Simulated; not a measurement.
# C₂H₈FNSi: single points with varied inputs, part 2 of 2

Gaussian basis; the settings change from run to run.

### Step 8. r2SCAN50/def2-SVPD

Options: unrestricted orbitals, D3(BJ) dispersion.

Input file in.yaml:

```yaml
crystal:
  periodic: [false, false, false]
  atoms:
    - {symbol: F, position_ang: [-1.366697, 1.836110, 1.434538]}
    - {symbol: C, position_ang: [-0.001841, 1.508031, 1.332299]}
    - {symbol: N, position_ang: [0.227878, 0.242348, 0.779325]}
    - {symbol: C, position_ang: [-0.217870, 0.040684, -0.590183]}
    - {symbol: Si, position_ang: [0.314097, -1.647062, -1.236246]}
    - {symbol: H, position_ang: [0.444783, 2.281038, 0.701725]}
    - {symbol: H, position_ang: [0.400888, 1.555376, 2.346083]}
    - {symbol: H, position_ang: [-0.077421, -0.498023, 1.396286]}
    - {symbol: H, position_ang: [0.254461, 0.801274, -1.222762]}
    - {symbol: H, position_ang: [-1.302840, 0.165287, -0.715464]}
    - {symbol: H, position_ang: [-0.287822, -1.884378, -2.574857]}
    - {symbol: H, position_ang: [-0.160938, -2.703547, -0.299824]}
    - {symbol: H, position_ang: [1.793722, -1.731936, -1.336121]}
basis:
  gaussian: {orbitals: def2-SVPD}
magnetization: {spin_polarized: true, initial_magnetization: 0}
hamiltonian: {xc: {name: r2SCAN50}, dispersion: d3bj}
output: {forces: true}
```

Launch:

```
dft run in.yaml --threads 4 --pin off --events-out ev --progress --plain --max-ram 10444MiB
```

Output:

```text
Warning: the engine holds no damping parameters fitted to this dispersion correction and functional, so the run takes those fitted to r2scan50 beside the three-body term, which d3bj leaves out (hamiltonian.dispersion, under Limitations)
Functional definition: r2SCAN50
  name "r2SCAN50"
  cite "Bursch, Neugebauer, Ehlert & Grimme, J. Chem. Phys. 156, 134105 (2022) doi:10.1063/5.0086040"
  cite "Furness, Kaplan, Ning, Perdew & Sun, J. Phys. Chem. Lett. 11, 8208 (2020) doi:10.1021/acs.jpclett.0c02405"
  cite "Furness, Kaplan, Ning, Perdew & Sun, J. Phys. Chem. Lett. 11, 9248 (2020) doi:10.1021/acs.jpclett.0c03077"
  parent r2scan
  parameter a = 0.5
  parameter k0 = 0.174
  parameter k1 = 0.065
  parameter a1 = 4.9479
  exchange = (1 - a)*r2scan_x(k0 = k0, k1 = k1, a1 = a1) + a*exact_x
  correlation = r2scan_c
1681 factors; integrals over basis functions are off by at most 1.0e-3 eV
mean field evaluation 1: about -14273.2239 eV, gradient 2.6e1 eV
mean field evaluation 2: about -14273.9395 eV, gradient 2.3e1 eV
mean field evaluation 4: about -14275.9742 eV, gradient 6.8e-1 eV
mean field evaluation 8: about -14276.1434 eV, gradient 1.6e-1 eV
mean field evaluation 16: about -14276.1435 eV, gradient 5.4e-5 eV
mean field -14276.14346072 eV, -524.6385954639 hartree, gradient 5.4e-5 eV, S^2 0.000000; 0 other end points of the search recorded, 0 dependent functions left out
the calculation of the forces begins
reference -14276.14347083 eV, -524.6385958354 hartree; 25, 25 occupied and 146, 146 virtual orbitals, 1681 factors
Total energy: -14276.23275272 eV, -524.6418768844 hartree
Atom 0 at    -1.366697     1.836110     1.434538 Å, force     0.670756    -0.226829    -0.089240 eV/Å
Atom 1 at    -0.001841     1.508031     1.332299 Å, force    -0.306085    -0.082257    -0.034151 eV/Å
Atom 2 at     0.227878     0.242348     0.779325 Å, force    -0.436086     0.074758    -0.027732 eV/Å
Atom 3 at    -0.217870     0.040684    -0.590183 Å, force     0.113467     0.064960     0.202563 eV/Å
Atom 4 at     0.314097    -1.647062    -1.236246 Å, force     0.012823    -0.058226    -0.022462 eV/Å
Atom 5 at     0.444783     2.281038     0.701725 Å, force    -0.090948    -0.072667     0.082516 eV/Å
Atom 6 at     0.400888     1.555376     2.346083 Å, force    -0.095347     0.025728    -0.117948 eV/Å
Atom 7 at    -0.077421    -0.498023     1.396286 Å, force     0.112966     0.210887    -0.148254 eV/Å
Atom 8 at     0.254461     0.801274    -1.222762 Å, force    -0.036544    -0.054451     0.055998 eV/Å
Atom 9 at    -1.302840     0.165287    -0.715464 Å, force     0.085988     0.008060     0.054912 eV/Å
Atom 10 at    -0.287822    -1.884378    -2.574857 Å, force     0.036217     0.023903     0.086149 eV/Å
Atom 11 at    -0.160938    -2.703547    -0.299824 Å, force     0.025084     0.069159    -0.051321 eV/Å
Atom 12 at     1.793722    -1.731936    -1.336121 Å, force    -0.092290     0.016975     0.008970 eV/Å
Dipole moment:     0.199894    -0.077854    -0.035241 e Å
```

It took 18 s on 4 threads, shared host; peak memory 0.73 GiB.

Largest force 0.714 eV/Å, dipole 1.04 D, ⟨S²⟩ 0.000.

### Step 9. HSE06/def2-TZVPD

Options: D4 dispersion.

in.yaml: that of step 8 with these lines changed.

```diff
@@ -17,5 +17,4 @@
 basis:
-  gaussian: {orbitals: def2-SVPD}
-magnetization: {spin_polarized: true, initial_magnetization: 0}
-hamiltonian: {xc: {name: r2SCAN50}, dispersion: d3bj}
+  gaussian: {orbitals: def2-TZVPD}
+hamiltonian: {xc: {name: HSE06}, dispersion: d4}
 output: {forces: true}
```

Launched as before.

Output:

```text
Functional definition: HSE06
  name "HSE06"
  cite "Heyd, Scuseria & Ernzerhof, J. Chem. Phys. 118, 8207 (2003) doi:10.1063/1.1564060"
  cite "Krukau, Vydrov, Izmaylov & Scuseria, J. Chem. Phys. 125, 224106 (2006) doi:10.1063/1.2404663"
  cite "Heyd & Scuseria, J. Chem. Phys. 120, 7274 (2004) doi:10.1063/1.1668634"
  cite "Ernzerhof & Perdew, J. Chem. Phys. 109, 3313 (1998) doi:10.1063/1.476928"
  cite "Perdew, Burke & Ernzerhof, Phys. Rev. Lett. 77, 3865 (1996) doi:10.1103/PhysRevLett.77.3865"
  parent pbe
  parameter a = 0.25
  parameter omega = 0.11/bohr
  # The whole range is PBE's own exchange, as in plane waves. The composition of these papers is wPBEh.
  exchange = pbe_x - a*pbe_x_sr(omega) + a*exact_x_sr(omega)
  correlation = pbe_c
1428 factors; their error is unknown
196 factors; integrals over basis functions are off by at most 4.7e-7 eV
mean field evaluation 1: about -14273.6436 eV, gradient 5.7e1 eV
mean field evaluation 2: about -14265.0512 eV, gradient 8.2e1 eV
mean field evaluation 4: about -14280.6359 eV, gradient 5.4e0 eV
mean field evaluation 8: about -14280.6774 eV, gradient 4.9e-1 eV
mean field evaluation 16: about -14280.6777 eV, gradient 4.4e-5 eV
mean field -14280.67772658 eV, -524.8052266608 hartree, gradient 4.4e-5 eV, S^2 0.000000; 0 other end points of the search recorded, 0 dependent functions left out
the calculation of the forces begins
reference -14280.67778458 eV, -524.8052287921 hartree; 25, 25 occupied and 241, 241 virtual orbitals, 1428 factors
Total energy: -14280.86167745 eV, -524.8119867304 hartree
Atom 0 at    -1.366697     1.836110     1.434538 Å, force    -0.037579     0.015031     0.005413 eV/Å
Atom 1 at    -0.001841     1.508031     1.332299 Å, force     0.050492    -0.011340     0.004142 eV/Å
Atom 2 at     0.227878     0.242348     0.779325 Å, force    -0.022896     0.004459    -0.009994 eV/Å
Atom 3 at    -0.217870     0.040684    -0.590183 Å, force     0.009463    -0.000070    -0.016413 eV/Å
Atom 4 at     0.314097    -1.647062    -1.236246 Å, force    -0.001666    -0.012642    -0.006547 eV/Å
Atom 5 at     0.444783     2.281038     0.701725 Å, force    -0.002365     0.007157     0.000194 eV/Å
Atom 6 at     0.400888     1.555376     2.346083 Å, force    -0.003987     0.007881     0.003985 eV/Å
Atom 7 at    -0.077421    -0.498023     1.396286 Å, force     0.008046    -0.016337     0.017847 eV/Å
Atom 8 at     0.254461     0.801274    -1.222762 Å, force     0.003611     0.005860    -0.002333 eV/Å
Atom 9 at    -1.302840     0.165287    -0.715464 Å, force    -0.003791    -0.002561     0.001615 eV/Å
Atom 10 at    -0.287822    -1.884378    -2.574857 Å, force    -0.002880     0.002160    -0.002700 eV/Å
Atom 11 at    -0.160938    -2.703547    -0.299824 Å, force    -0.000906    -0.001265     0.003359 eV/Å
Atom 12 at     1.793722    -1.731936    -1.336121 Å, force     0.004456     0.001668     0.001432 eV/Å
Dipole moment:     0.175927    -0.066773    -0.030679 e Å
```

Wall time 15 s (4 threads, shared host); peak memory 0.88 GiB.

Largest force 0.052 eV/Å, dipole 0.92 D.

### Step 10. The runs in one table

```tsv
level	charge	multiplicity	geometry	functions	energy (eV)	time
r2SCAN0/def2-TZVPD	0	1	relaxed	266	-14286.592	23 s
r2SCAN0/6-31++G**	1	2	relaxed	147	-14274.224	11 s
r2SCAN50/pcseg-2	0	1	relaxed, point charge	266	-14285.927	53 s
HF/6-31++G**	0	1	relaxed	147	-14236.983	3.8 s
PBE/def2-SVPD	1	2	shaken	171	-14253.070	7.5 s
RPA/def2-SVP	-1	2	shaken	114	-14256.732	26 s
r2SCAN50/def2-SVPD	0	1	relaxed	171	-14276.233	18 s
HSE06/def2-TZVPD	0	1	relaxed	266	-14280.862	15 s
```

### Step 11. Results

The summary covers parts 1 to 2.

| quantity | value |
| --- | --- |
| runs | 8 |
| quickest | HF/6-31++G**, 3.8 s |
| slowest | r2SCAN50/pcseg-2, 53 s |
| spread of total energies, same state and geometry | 49.6 eV |
| dipole, same state and geometry | 0.92 to 1.14 D |

**Reading.** r2SCAN50/pcseg-2 took 14 times as long as HF/6-31++G**. The jobs differ in tasks and options as well as level. The totals spread over 50 eV; they can't be compared across methods or bases. At that geometry and state the dipole changes by 24 % between the lowest and highest value.
